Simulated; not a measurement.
**C₅H₁₀N₂: a spread of methods and bases**

How do the results and run time of C₅H₁₀N₂ respond when the settings are drawn wide?

Method: the settings change from run to run; program: unnamed code, Gaussian basis.

**1. The molecule**

The structure was relaxed beforehand with PBE0-D4 in a triple-zeta def2 set.

SMILES `C/N=C/C=C/NC`, 17 atoms, charge 0, spin multiplicity 1.

Atoms are counted from 1 here; the program's logs count them from 0.

Bond lengths: C1–N2 1.435 Å, C1–H8 1.095 Å, C1–H9 1.102 Å, C1–H10 1.095 Å, N2–C3 1.270 Å, C3–C4 1.438 Å, C3–H11 1.105 Å, C4–C5 1.349 Å, C4–H12 1.084 Å, C5–N6 1.355 Å, C5–H13 1.087 Å, N6–C7 1.436 Å, N6–H14 1.003 Å, C7–H15 1.089 Å, C7–H16 1.094 Å, C7–H17 1.097 Å. Angles: N2–C1–H8 109.8°, N2–C1–H9 113.7°, N2–C1–H10 109.8°, H8–C1–H9 108.4°, H8–C1–H10 106.5°, H9–C1–H10 108.4°, C1–N2–C3 117.7°, N2–C3–C4 123.4°, N2–C3–H11 120.8°, C4–C3–H11 115.8°, C3–C4–C5 120.8°, C3–C4–H12 117.2°, C5–C4–H12 122.0°, C4–C5–N6 126.6°, C4–C5–H13 119.2°, N6–C5–H13 114.2°, C5–N6–C7 121.9°, C5–N6–H14 117.4° and more.

As a file:

```mol
C5H10N2
  3D, bonds by distance, orders not assigned

 17 16  0  0  0  0  0  0  0  0999 V2000
    0.2623   -3.3073   -1.2711 C   0  0
    0.5232   -1.8998   -1.1748 N   0  0
   -0.0613   -1.2539   -0.2510 C   0  0
    0.1078    0.1589   -0.0443 C   0  0
   -0.5399    0.7922    0.9549 C   0  0
   -0.4377    2.1033    1.2813 N   0  0
    0.2990    3.0314    0.4707 C   0  0
   -0.1464   -3.5417   -2.2596 H   0  0
   -0.4381   -3.6811   -0.5071 H   0  0
    1.2005   -3.8651   -1.1829 H   0  0
   -0.7450   -1.7648    0.4510 H   0  0
    0.7741    0.6825   -0.7196 H   0  0
   -1.2028    0.2227    1.6014 H   0  0
   -1.1225    2.4759    1.9116 H   0  0
    0.2392    4.0249    0.9134 H   0  0
    1.3533    2.7430    0.4226 H   0  0
   -0.0846    3.0787   -0.5564 H   0  0
  1  2  8  0
  2  3  8  0
  3  4  8  0
  4  5  8  0
  5  6  8  0
  6  7  8  0
  1  8  8  0
  1  9  8  0
  1 10  8  0
  3 11  8  0
  4 12  8  0
  5 13  8  0
  6 14  8  0
  7 15  8  0
  7 16  8  0
  7 17  8  0
M  END
```

**2. revPBE0/aug-cc-pVTZ**

Set apart from the defaults: multiplicity 3, D3(BJ) dispersion, the search for lower states set to light.

Input file in.yaml:

```yaml
crystal:
  periodic: [false, false, false]
  atoms:
    - {symbol: C, position_ang: [0.262344, -3.307269, -1.271101]}
    - {symbol: N, position_ang: [0.523229, -1.899817, -1.174752]}
    - {symbol: C, position_ang: [-0.061308, -1.253912, -0.250994]}
    - {symbol: C, position_ang: [0.107758, 0.158854, -0.044321]}
    - {symbol: C, position_ang: [-0.539949, 0.792150, 0.954949]}
    - {symbol: N, position_ang: [-0.437725, 2.103253, 1.281313]}
    - {symbol: C, position_ang: [0.299039, 3.031389, 0.470716]}
    - {symbol: H, position_ang: [-0.146392, -3.541750, -2.259569]}
    - {symbol: H, position_ang: [-0.438107, -3.681078, -0.507099]}
    - {symbol: H, position_ang: [1.200493, -3.865061, -1.182896]}
    - {symbol: H, position_ang: [-0.745041, -1.764750, 0.451014]}
    - {symbol: H, position_ang: [0.774101, 0.682465, -0.719594]}
    - {symbol: H, position_ang: [-1.202821, 0.222708, 1.601403]}
    - {symbol: H, position_ang: [-1.122535, 2.475883, 1.911571]}
    - {symbol: H, position_ang: [0.239167, 4.024894, 0.913405]}
    - {symbol: H, position_ang: [1.353288, 2.743038, 0.422566]}
    - {symbol: H, position_ang: [-0.084643, 3.078700, -0.556407]}
basis:
  gaussian: {orbitals: aug-cc-pVTZ}
magnetization: {spin_polarized: true, initial_magnetization: 2}
hamiltonian: {xc: {name: revPBE0}, dispersion: d3bj}
scf: {lower_state_search: light}
output: {forces: true}
```

Started as:

```sh
$ dft run in.yaml --threads 4 --pin off --events-out ev --progress --plain --max-ram 11315MiB
```

Standard output, shortened:

```text
Functional definition: revPBE0
  name "revPBE0"
  cite "Zhang & Yang, Phys. Rev. Lett. 80, 890 (1998) doi:10.1103/PhysRevLett.80.890"
  cite "Adamo & Barone, J. Chem. Phys. 110, 6158 (1999) doi:10.1063/1.478522"
  cite "Perdew, Burke & Ernzerhof, Phys. Rev. Lett. 77, 3865 (1996) doi:10.1103/PhysRevLett.77.3865"
[...]
2035 factors; their error is unknown
[...]
mean field -8323.27855242 eV, -305.8748450807 hartree, gradient 4.7e-5 eV, S^2 2.015464; 6 other end points of the search recorded, 0 dependent functions left out
[...]
reference -8323.27865011 eV, -305.8748486705 hartree; 28, 26 occupied and 524, 526 virtual orbitals, 2035 factors
Total energy: -8324.05293667 eV, -305.9033031769 hartree
Atom 0 at     0.262344    -3.307269    -1.271101 Å, force    -0.024207     0.231915     0.125638 eV/Å
Atom 1 at     0.523229    -1.899817    -1.174752 Å, force     2.035394    -2.245560    -3.267805 eV/Å
Atom 2 at    -0.061308    -1.253912    -0.250994 Å, force    -1.633771     3.995087     3.211324 eV/Å
Atom 3 at     0.107758     0.158854    -0.044321 Å, force     1.873757    -4.434823    -3.488418 eV/Å
Atom 4 at    -0.539949     0.792150     0.954949 Å, force    -2.904757     1.333672     3.815310 eV/Å
Atom 5 at    -0.437725     2.103253     1.281313 Å, force     0.369673     0.653471    -0.130482 eV/Å
Atom 6 at     0.299039     3.031389     0.470716 Å, force     0.098615     0.258464    -0.022090 eV/Å
Atom 7 at    -0.146392    -3.541750    -2.259569 Å, force    -0.005228    -0.023929    -0.060569 eV/Å
Atom 8 at    -0.438107    -3.681078    -0.507099 Å, force     0.013493     0.004386    -0.013967 eV/Å
Atom 9 at     1.200493    -3.865061    -1.182896 Å, force     0.051141    -0.043063    -0.015761 eV/Å
Atom 10 at    -0.745041    -1.764750     0.451014 Å, force     0.062261     0.121296    -0.034892 eV/Å
Atom 11 at     0.774101     0.682465    -0.719594 Å, force     0.025192    -0.072579    -0.058640 eV/Å
Atom 12 at    -1.202821     0.222708     1.601403 Å, force     0.093716     0.113190    -0.064849 eV/Å
Atom 13 at    -1.122535     2.475883     1.911571 Å, force    -0.016030     0.040756     0.008792 eV/Å
Atom 14 at     0.239167     4.024894     0.913405 Å, force     0.004389    -0.007121    -0.019283 eV/Å
Atom 15 at     1.353288     2.743038     0.422566 Å, force    -0.033636     0.028909     0.001711 eV/Å
Atom 16 at    -0.084643     3.078700    -0.556407 Å, force    -0.010002     0.045929     0.013979 eV/Å
Dipole moment:    -0.267729     0.711752     0.443518 e Å
```

Wall time 68 s (4 threads of Arm Neoverse V1, shared host); peak memory 2.2 GiB.

Largest force 5.945 eV/Å, dipole 4.23 D, ⟨S²⟩ 2.015.

**3. PBEsol/ANO-RCC-VTZP**

Options: charge -1, multiplicity 2, atoms shaken by 0.08 Å, high accuracy.

Input file in.yaml:

```yaml
crystal:
  periodic: [false, false, false]
  atoms:
    - {symbol: C, position_ang: [0.258594, -3.280879, -1.284617]}
    - {symbol: N, position_ang: [0.678371, -1.864439, -1.305552]}
    - {symbol: C, position_ang: [-0.092821, -1.228219, -0.164505]}
    - {symbol: C, position_ang: [0.213170, 0.227881, -0.031727]}
    - {symbol: C, position_ang: [-0.564803, 0.653268, 0.974493]}
    - {symbol: N, position_ang: [-0.461560, 2.297964, 1.440683]}
    - {symbol: C, position_ang: [0.297711, 3.269215, 0.466637]}
    - {symbol: H, position_ang: [-0.201365, -3.519044, -2.313145]}
    - {symbol: H, position_ang: [-0.364255, -3.689239, -0.634642]}
    - {symbol: H, position_ang: [1.068585, -3.935211, -1.154963]}
    - {symbol: H, position_ang: [-0.714508, -1.823066, 0.442593]}
    - {symbol: H, position_ang: [0.765080, 0.817809, -0.862263]}
    - {symbol: H, position_ang: [-1.189458, 0.188307, 1.695373]}
    - {symbol: H, position_ang: [-1.193862, 2.640851, 2.080660]}
    - {symbol: H, position_ang: [0.189749, 4.045925, 0.886048]}
    - {symbol: H, position_ang: [1.311845, 2.704311, 0.395263]}
    - {symbol: H, position_ang: [-0.147359, 3.110670, -0.482533]}
basis:
  gaussian: {orbitals: ANO-RCC-VTZP}
total_charge: -1
magnetization: {spin_polarized: true, initial_magnetization: 1}
hamiltonian: {xc: {name: PBEsol}}
accuracy: high
output: {forces: true}
```

Launched as before.

Standard output, shortened:

```text
Functional definition: PBEsol
  name "PBEsol"
  cite "Perdew et al., Phys. Rev. Lett. 100, 136406 (2008) doi:10.1103/PhysRevLett.100.136406"
  cite "Perdew, Burke & Ernzerhof, Phys. Rev. Lett. 77, 3865 (1996) doi:10.1103/PhysRevLett.77.3865"
  parent pbesol
[...]
6866 factors; integrals over basis functions are off by at most 2.9e-9 eV
[...]
mean field -8283.57142644 eV, -304.4156351155 hartree, gradient 8.1e-8 eV, S^2 0.752975; 8 other end points of the search recorded, 0 dependent functions left out
[...]
reference -8283.57143339 eV, -304.4156353707 hartree; 28, 27 occupied and 322, 323 virtual orbitals, 6866 factors
Total energy: -8283.57143339 eV, -304.4156353707 hartree
Relativity: scalar
Atom 0 at     0.258594    -3.280879    -1.284617 Å, force     1.940592     2.756150    -5.345806 eV/Å
[...]
Atom 7 at    -0.201365    -3.519044    -2.313145 Å, force     0.457870    -0.097066     0.729588 eV/Å
Atom 8 at    -0.364255    -3.689239    -0.634642 Å, force    -3.813036    -1.022759     3.806421 eV/Å
Atom 9 at     1.068585    -3.935211    -1.154963 Å, force     2.150186    -1.184376    -0.277233 eV/Å
Atom 10 at    -0.714508    -1.823066     0.442593 Å, force    -0.971097    -0.608117     1.064938 eV/Å
Atom 11 at     0.765080     0.817809    -0.862263 Å, force    -0.822678    -1.076912     1.574069 eV/Å
Atom 12 at    -1.189458     0.188307     1.695373 Å, force    -0.415505    -0.818385     0.469405 eV/Å
Atom 13 at    -1.193862     2.640851     2.080660 Å, force     0.233624    -0.021079    -0.830319 eV/Å
Atom 14 at     0.189749     4.045925     0.886048 Å, force    -0.664416    11.407773     5.256784 eV/Å
Atom 15 at     1.311845     2.704311     0.395263 Å, force    -0.937620     1.635921     0.251187 eV/Å
Atom 16 at    -0.147359     3.110670    -0.482533 Å, force    -0.735481     0.502332    -1.542603 eV/Å
Dipole moment:    -0.223336    -0.753940     0.038481 e Å
```

It took 7.3 min on 4 threads of Arm Neoverse V1, shared host; peak memory 6.1 GiB.

Largest force 15.119 eV/Å, ⟨S²⟩ 0.753.

**4. wPBEh/cc-pVDZ**

This run has charge +1, multiplicity 2.

Input file in.yaml:

```yaml
crystal:
  periodic: [false, false, false]
  atoms:
    - {symbol: C, position_ang: [0.262344, -3.307269, -1.271101]}
    - {symbol: N, position_ang: [0.523229, -1.899817, -1.174752]}
    - {symbol: C, position_ang: [-0.061308, -1.253912, -0.250994]}
    - {symbol: C, position_ang: [0.107758, 0.158854, -0.044321]}
    - {symbol: C, position_ang: [-0.539949, 0.792150, 0.954949]}
    - {symbol: N, position_ang: [-0.437725, 2.103253, 1.281313]}
    - {symbol: C, position_ang: [0.299039, 3.031389, 0.470716]}
    - {symbol: H, position_ang: [-0.146392, -3.541750, -2.259569]}
    - {symbol: H, position_ang: [-0.438107, -3.681078, -0.507099]}
    - {symbol: H, position_ang: [1.200493, -3.865061, -1.182896]}
    - {symbol: H, position_ang: [-0.745041, -1.764750, 0.451014]}
    - {symbol: H, position_ang: [0.774101, 0.682465, -0.719594]}
    - {symbol: H, position_ang: [-1.202821, 0.222708, 1.601403]}
    - {symbol: H, position_ang: [-1.122535, 2.475883, 1.911571]}
    - {symbol: H, position_ang: [0.239167, 4.024894, 0.913405]}
    - {symbol: H, position_ang: [1.353288, 2.743038, 0.422566]}
    - {symbol: H, position_ang: [-0.084643, 3.078700, -0.556407]}
basis:
  gaussian: {orbitals: cc-pVDZ}
total_charge: 1
magnetization: {spin_polarized: true, initial_magnetization: 1}
hamiltonian: {xc: {name: wPBEh}}
output: {forces: true}
```

The command is unchanged.

Standard output, shortened:

```text
Functional definition: wPBEh
  name "wPBEh"
  cite "Heyd, Scuseria & Ernzerhof, J. Chem. Phys. 118, 8207 (2003) doi:10.1063/1.1564060"
  cite "Krukau, Vydrov, Izmaylov & Scuseria, J. Chem. Phys. 125, 224106 (2006) doi:10.1063/1.2404663"
  cite "Heyd & Scuseria, J. Chem. Phys. 120, 7274 (2004) doi:10.1063/1.1668634"
  cite "Ernzerhof & Perdew, J. Chem. Phys. 109, 3313 (1998) doi:10.1063/1.476928"
  cite "Perdew, Burke & Ernzerhof, Phys. Rev. Lett. 77, 3865 (1996) doi:10.1103/PhysRevLett.77.3865"
  parent pbe
[...]
1357 factors; integrals over basis functions are off by at most 1.2e-3 eV
127 factors; integrals over basis functions are off by at most 3.0e-7 eV
[...]
mean field -8311.05205502 eV, -305.4255295886 hartree, gradient 1.4e-5 eV, S^2 0.780096; 3 other end points of the search recorded, 0 dependent functions left out
[...]
Atom 7 at    -0.146392    -3.541750    -2.259569 Å, force     0.053555     0.064650    -0.354825 eV/Å
Atom 8 at    -0.438107    -3.681078    -0.507099 Å, force    -0.084041    -0.012499     0.106963 eV/Å
Atom 9 at     1.200493    -3.865061    -1.182896 Å, force     0.340643    -0.015291    -0.121742 eV/Å
Atom 10 at    -0.745041    -1.764750     0.451014 Å, force    -0.103153    -0.024102     0.116832 eV/Å
Atom 11 at     0.774101     0.682465    -0.719594 Å, force     0.234604     0.132612    -0.244499 eV/Å
Atom 12 at    -1.202821     0.222708     1.601403 Å, force    -0.212089    -0.106180     0.173389 eV/Å
Atom 13 at    -1.122535     2.475883     1.911571 Å, force    -0.327740     0.145226     0.699465 eV/Å
Atom 14 at     0.239167     4.024894     0.913405 Å, force    -0.021194     0.197262     0.100019 eV/Å
Atom 15 at     1.353288     2.743038     0.422566 Å, force     0.189345    -0.067550     0.048199 eV/Å
Atom 16 at    -0.084643     3.078700    -0.556407 Å, force    -0.188665    -0.037970    -0.079736 eV/Å
Dipole moment:    -0.372446     0.705005     0.563798 e Å
```

It took 8 s on 4 threads of Arm Neoverse V1, shared host.

Largest force 3.559 eV/Å, ⟨S²⟩ 0.780.

**5. PBEsol/pcseg-2**

Set apart from the defaults: D3(BJ) with three-body dispersion.

in.yaml: that of step 4 with these lines changed.

```diff
@@ -21,6 +21,3 @@
 basis:
-  gaussian: {orbitals: cc-pVDZ}
-total_charge: 1
-magnetization: {spin_polarized: true, initial_magnetization: 1}
-hamiltonian: {xc: {name: wPBEh}}
-output: {forces: true}
+  gaussian: {orbitals: pcseg-2}
+hamiltonian: {xc: {name: PBEsol}, dispersion: d3bjatm}
```

Launched as before.

Standard output:

```text
Functional definition: PBEsol
  name "PBEsol"
  cite "Perdew et al., Phys. Rev. Lett. 100, 136406 (2008) doi:10.1103/PhysRevLett.100.136406"
  cite "Perdew, Burke & Ernzerhof, Phys. Rev. Lett. 77, 3865 (1996) doi:10.1103/PhysRevLett.77.3865"
  parent pbesol
  exchange = pbesol_x
  correlation = pbesol_c
1624 factors; their error is unknown
mean field evaluation 1: about -8263.7424 eV, gradient 9.5e1 eV
mean field evaluation 2: about -8175.6891 eV, gradient 1.8e2 eV
mean field evaluation 4: about -8283.6046 eV, gradient 2.6e1 eV
mean field evaluation 8: about -8285.2013 eV, gradient 7.3e-1 eV
mean field evaluation 16: about -8285.0960 eV, gradient 4.9e-3 eV
mean field -8285.09602746 eV, -304.4716631693 hartree, gradient 4.7e-5 eV, S^2 0.000000; 0 other end points of the search recorded, 0 dependent functions left out
reference -8285.09609111 eV, -304.4716655085 hartree; 27, 27 occupied and 323, 323 virtual orbitals, 1624 factors
Total energy: -8285.23084036 eV, -304.4766174521 hartree
```

Wall time 4 s (4 threads of Arm Neoverse V1, shared host).

[end of part 1 of 2]
